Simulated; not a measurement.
# RuCH2+ (sextet): correlated methods under varied settings, part 2 of 2

Gaussian basis; the settings change from run to run. Earlier steps stand in the parts before.

## 4. HF/def2-mTZVP

Input file in.yaml:

```yaml
crystal:
  periodic: [false, false, false]
  atoms:
    - {symbol: Ru, position_ang: [0.000000, 0.000000, 0.234043]}
    - {symbol: C, position_ang: [0.000000, 0.000000, -1.603363]}
    - {symbol: H, position_ang: [0.000000, -0.930204, -2.181314]}
    - {symbol: H, position_ang: [0.000000, 0.930204, -2.181314]}
basis:
  gaussian: {orbitals: def2-mTZVP}
total_charge: 1
magnetization: {spin_polarized: true, initial_magnetization: 5}
hamiltonian: {xc: hf}
output: {orbitals: {seedname: orbitals}}
```

Run with:

```console
$ dft run in.yaml --threads 1 --pin off --events-out ev --progress --plain --max-ram 2393MiB
```

What it wrote:

```text
Functional definition: HF
  name "HF"
  cite "Fock, Z. Phys. 61, 126 (1930) doi:10.1007/BF01340294"
  parent pbe
  exchange = exact_x
  correlation = 0
620 factors; integrals over basis functions are off by at most 1.1e-3 eV
mean field evaluation 1: about -3609.6812 eV, gradient 2.8e1 eV
mean field evaluation 2: about -3609.8647 eV, gradient 2.8e1 eV
mean field evaluation 4: about -3614.0408 eV, gradient 4.1e0 eV
mean field evaluation 8: about -3614.3413 eV, gradient 3.2e-1 eV
mean field evaluation 16: about -3603.5265 eV, gradient 2.8e1 eV
mean field evaluation 32: about -3614.2177 eV, gradient 3.6e-1 eV
mean field evaluation 64: about -3613.0960 eV, gradient 8.4e0 eV
mean field evaluation 96: about -3613.9362 eV, gradient 8.8e-1 eV
mean field evaluation 128: about -3613.4861 eV, gradient 9.5e0 eV
mean field evaluation 160: about -3614.1506 eV, gradient 1.0e0 eV
mean field -3614.34401419 eV, -132.8246926313 hartree, gradient 1.3e-5 eV, S^2 8.766185; 3 other end points of the search recorded, 0 dependent functions left out
reference -3614.34401419 eV, -132.8246926313 hartree; 14, 9 occupied and 44, 49 virtual orbitals, 620 factors
Total energy: -3614.34401419 eV, -132.8246926313 hartree
```

Wall time 7 s (1 thread of AMD EPYC, shared host).

From the report: ⟨S²⟩ of the determinant 8.766 (pure sextet: 8.75).

## 5. CCSD(T) on ROHF/def2-SVP

Edit in.yaml of step 4 so:

```diff
@@ -8,6 +8,7 @@
 basis:
-  gaussian: {orbitals: def2-mTZVP}
+  gaussian: {orbitals: def2-SVP}
 total_charge: 1
-magnetization: {spin_polarized: true, initial_magnetization: 5}
-hamiltonian: {xc: hf}
-output: {orbitals: {seedname: orbitals}}
+magnetization: {spin_polarized: false, initial_magnetization: 5}
+correlation: {method: ccsd_t, electrons: outside_noble_gas}
+accuracy: high
+output: {forces: true}
```

Same command.

What it wrote:

```text
Functional definition: HF
  name "HF"
  cite "Fock, Z. Phys. 61, 126 (1930) doi:10.1007/BF01340294"
  parent pbe
  exchange = exact_x
  correlation = 0
1190 factors; integrals over basis functions are off by at most 3.3e-9 eV
mean field evaluation 1: about -3608.7949 eV, gradient 3.2e1 eV
mean field evaluation 2: about -3608.9452 eV, gradient 3.2e1 eV
mean field evaluation 4: about -3612.4078 eV, gradient 5.2e0 eV
mean field evaluation 8: about -3612.5935 eV, gradient 6.5e-1 eV
mean field evaluation 16: about -3612.6028 eV, gradient 7.9e-7 eV
mean field evaluation 32: about -3612.4144 eV, gradient 2.5e0 eV
mean field evaluation 64: about -3612.2645 eV, gradient 8.9e-8 eV
mean field evaluation 96: about -3612.6027 eV, gradient 1.0e-1 eV
mean field evaluation 128: about -3612.2516 eV, gradient 2.2e0 eV
mean field evaluation 160: about -3612.5964 eV, gradient 7.4e-1 eV
mean field evaluation 192: about -3612.4754 eV, gradient 7.5e-1 eV
mean field evaluation 224: about -3609.7971 eV, gradient 2.7e1 eV
mean field evaluation 256: about -3606.1535 eV, gradient 2.7e1 eV
mean field evaluation 288: about -3612.2543 eV, gradient 4.0e-1 eV
mean field evaluation 320: about -3609.8841 eV, gradient 2.1e0 eV
mean field evaluation 352: about -3609.7921 eV, gradient 3.3e0 eV
mean field evaluation 384: about -3609.8118 eV, gradient 9.4e-3 eV
mean field evaluation 416: about -3608.9943 eV, gradient 1.1e-1 eV
mean field evaluation 448: about -3608.4579 eV, gradient 2.3e0 eV
mean field evaluation 480: about -3606.5696 eV, gradient 2.8e1 eV
mean field evaluation 512: about -3612.2655 eV, gradient 1.4e-2 eV
mean field evaluation 544: about -3610.7939 eV, gradient 1.1e-1 eV
mean field evaluation 576: about -3610.7418 eV, gradient 5.0e-1 eV
mean field evaluation 608: about -3609.8118 eV, gradient 1.3e-2 eV
mean field evaluation 640: about -3609.0575 eV, gradient 1.8e0 eV
mean field evaluation 672: about -3608.2428 eV, gradient 1.8e1 eV
mean field evaluation 704: about -3608.6119 eV, gradient 4.8e-1 eV
mean field evaluation 736: about -3608.3496 eV, gradient 7.0e-1 eV
mean field evaluation 768: about -3608.3508 eV, gradient 1.2e-3 eV
mean field evaluation 800: about -3608.3786 eV, gradient 1.5e1 eV
mean field evaluation 832: about -3612.0901 eV, gradient 9.0e-1 eV
mean field evaluation 864: about -3610.7940 eV, gradient 9.7e-4 eV
mean field evaluation 896: about -3608.9945 eV, gradient 1.4e-2 eV
mean field evaluation 928: about -3609.8065 eV, gradient 2.1e-3 eV
mean field evaluation 960: about -3609.8118 eV, gradient 2.5e-3 eV
mean field evaluation 992: about -3608.2742 eV, gradient 2.6e-1 eV
mean field evaluation 1024: about -3612.2645 eV, gradient 8.9e-8 eV
mean field evaluation 1056: about -3612.2613 eV, gradient 1.2e0 eV
mean field evaluation 1088: about -3610.8250 eV, gradient 9.1e-1 eV
mean field evaluation 1120: about -3609.1230 eV, gradient 3.1e0 eV
mean field evaluation 1152: about -3608.9945 eV, gradient 1.3e-3 eV
mean field evaluation 1184: about -3609.8061 eV, gradient 1.8e-1 eV
mean field evaluation 1216: about -3609.5514 eV, gradient 8.8e-3 eV
mean field evaluation 1248: about -3608.6566 eV, gradient 6.6e-1 eV
mean field evaluation 1280: about -3609.2960 eV, gradient 3.7e0 eV
mean field evaluation 1312: about -3612.2645 eV, gradient 2.4e-2 eV
mean field evaluation 1344: about -3612.2654 eV, gradient 3.8e-2 eV
mean field evaluation 1376: about -3610.7282 eV, gradient 1.1e0 eV
mean field evaluation 1408: about -3609.9502 eV, gradient 5.8e-2 eV
mean field evaluation 1440: about -3610.9204 eV, gradient 1.5e0 eV
mean field evaluation 1472: about -3608.4928 eV, gradient 1.0e0 eV
mean field evaluation 1504: about -3612.4609 eV, gradient 3.4e0 eV
mean field evaluation 1536: about -3612.2412 eV, gradient 1.2e0 eV
mean field evaluation 1568: about -3612.0971 eV, gradient 4.9e-4 eV
mean field evaluation 1600: about -3609.8117 eV, gradient 5.2e-2 eV
mean field evaluation 1632: about -3609.9503 eV, gradient 1.2e-3 eV
mean field evaluation 1664: about -3608.9943 eV, gradient 1.2e-1 eV
mean field evaluation 1696: about -3608.2868 eV, gradient 8.2e-1 eV
mean field evaluation 1728: about -3610.6462 eV, gradient 6.0e-1 eV
mean field -3612.60282710 eV, -132.7607051857 hartree, gradient 1.9e-8 eV, S^2 8.750000; 28 other end points of the search recorded, 0 dependent functions left out
mean field evaluation 1760: about -3610.0894 eV, gradient 1.2e1 eV
mean field evaluation 1792: about -3612.6636 eV, gradient 7.8e-1 eV
mean field evaluation 1824: about -3612.5024 eV, gradient 8.9e-1 eV
mean field evaluation 1856: about -3612.4103 eV, gradient 4.7e0 eV
mean field evaluation 1888: about -3612.4797 eV, gradient 1.5e-4 eV
determinant -3612.60282710 eV, -132.7607051857 hartree, with singles and doubles -3620.09045917 eV, -133.0358705892 hartree
determinant -3612.26547022 eV, -132.7483075493 hartree, with singles and doubles -3619.40452351 eV, -133.0106629187 hartree
determinant -3612.26447361 eV, -132.7482709242 hartree, with singles and doubles -3619.40213726 eV, -133.0105752254 hartree
determinant -3612.09705045 eV, -132.7421182367 hartree, with singles and doubles -3619.28652973 eV, -133.0063267271 hartree
determinant -3610.79402209 eV, -132.6942328275 hartree, with singles and doubles -3617.97575225 eV, -132.9581565430 hartree
determinant -3610.74455527 eV, -132.6924149556 hartree, with singles and doubles -3618.21657010 eV, -132.9670064358 hartree
determinant -3609.95026798 eV, -132.6632254360 hartree, with singles and doubles -3617.01943525 eV, -132.9230125414 hartree
determinant -3609.81179620 eV, -132.6581366920 hartree, with singles and doubles -3616.64756968 eV, -132.9093467340 hartree
determinant -3609.80652991 eV, -132.6579431595 hartree, with singles and doubles -3616.63920741 eV, -132.9090394261 hartree
determinant -3609.63501219 eV, -132.6516399996 hartree, with singles and doubles -3616.73080105 eV, -132.9124054302 hartree
determinant -3609.55136748 eV, -132.6485661131 hartree, with singles and doubles -3616.37620576 eV, -132.8993742937 hartree
5 core orbitals not correlated: weight in the atoms' cores, before any rotation towards them, 0.999 or more for the frozen orbitals, at most 0.000 for the correlated occupied ones
reference -3612.60282710 eV, -132.7607051857 hartree; 9, 4 occupied and 41, 46 virtual orbitals, 1190 factors
second order -6.74263419 eV of doubles, -0.08948840 eV of singles
cycle   1  -7.48840888 eV  change   -7.8e-4 eV  update   1.9e-3
cycle   2  -7.48909726 eV  change   -6.9e-4 eV  update   1.2e-3
cycle   3  -7.48937552 eV  change   -2.8e-4 eV  update   7.4e-4
cycle   4  -7.48973885 eV  change   -3.6e-4 eV  update   3.2e-4
cycle   5  -7.49028362 eV  change   -5.4e-4 eV  update   9.4e-5
cycle   6  -7.49045979 eV  change   -1.8e-4 eV  update   4.9e-5
cycle   7  -7.49045172 eV  change    8.1e-6 eV  update   2.2e-5
cycle   8  -7.49045124 eV  change    4.8e-7 eV  update   9.6e-6
cycle   9  -7.49045473 eV  change   -3.5e-6 eV  update   5.4e-6
cycle  10  -7.49045359 eV  change    1.1e-6 eV  update   2.5e-6
cycle  11  -7.49045248 eV  change    1.1e-6 eV  update   1.1e-6
cycle  12  -7.49045103 eV  change    1.5e-6 eV  update   5.4e-7
cycle  13  -7.49045074 eV  change    2.9e-7 eV  update   2.0e-7
cycle  14  -7.49045073 eV  change    1.3e-8 eV  update   8.7e-8
cycle  15  -7.49045074 eV  change   -1.3e-8 eV  update   4.2e-8
cycle  16  -7.49045075 eV  change   -1.2e-8 eV  update   2.4e-8
cycle  17  -7.49045056 eV  change    1.9e-7 eV  update   8.0e-8
cycle  18  -7.49045055 eV  change    1.3e-8 eV  update   2.8e-8
cycle  19  -7.49045054 eV  change    8.2e-9 eV  update   1.3e-8
cycle  20  -7.49045054 eV  change   -2.3e-9 eV  update   6.1e-9
cycle  21  -7.49045054 eV  change  -5.2e-10 eV  update   2.5e-9
cycle  22  -7.49045054 eV  change   3.3e-10 eV  update   1.0e-9
perturbative correction -0.24114979 eV, -0.0088620914 hartree
the calculation of the forces begins
Total energy: -3620.33442743 eV, -133.0448362573 hartree
Atom 0 at     0.000000     0.000000     0.234043 Å, force     0.000000     0.000000     2.458077 eV/Å
Atom 1 at     0.000000     0.000000    -1.603363 Å, force     0.000000    -0.000000    -2.515311 eV/Å
Atom 2 at     0.000000    -0.930204    -2.181314 Å, force    -0.000000    -0.374904     0.028617 eV/Å
Atom 3 at     0.000000     0.930204    -2.181314 Å, force    -0.000000     0.374904     0.028617 eV/Å
Dipole moment:     0.000000     0.000000     0.280948 e Å
```

Run time: 2.3 min. Hardware: 1 thread of AMD EPYC, shared host; peak memory 0.4 GiB.

From the report: correlation -7.7316 eV; T1 0.039; largest double amplitude 0.03.

## 6. All runs side by side

```tsv
level	correlated	functions	energy (eV)	time
CCSD on ROHF/def2-SVP	outside noble gas	55	-3620.0932	61 s
BCCD/def2-SVP (on PBE0 orbitals)	outside noble gas	55	-3620.0355	7.5 s
HF/def2-mTZVP		58	-3614.3440	7 s
CCSD(T) on ROHF/def2-SVP	outside noble gas	55	-3620.3344	2.3 min
```

## 7. Summary of results

This closing draws on all 2 parts.

```
quantity                              value
    runs                                  4
quickest                 HF/def2-mTZVP, 7 s
 slowest  CCSD(T) on ROHF/def2-SVP, 2.3 min
```

What this shows: Total energies in different bases, with other cores or another treatment of relativity can't be set against each other. CCSD(T) on ROHF/def2-SVP took 20 times as long as HF/def2-mTZVP; the jobs differ in more than the method.
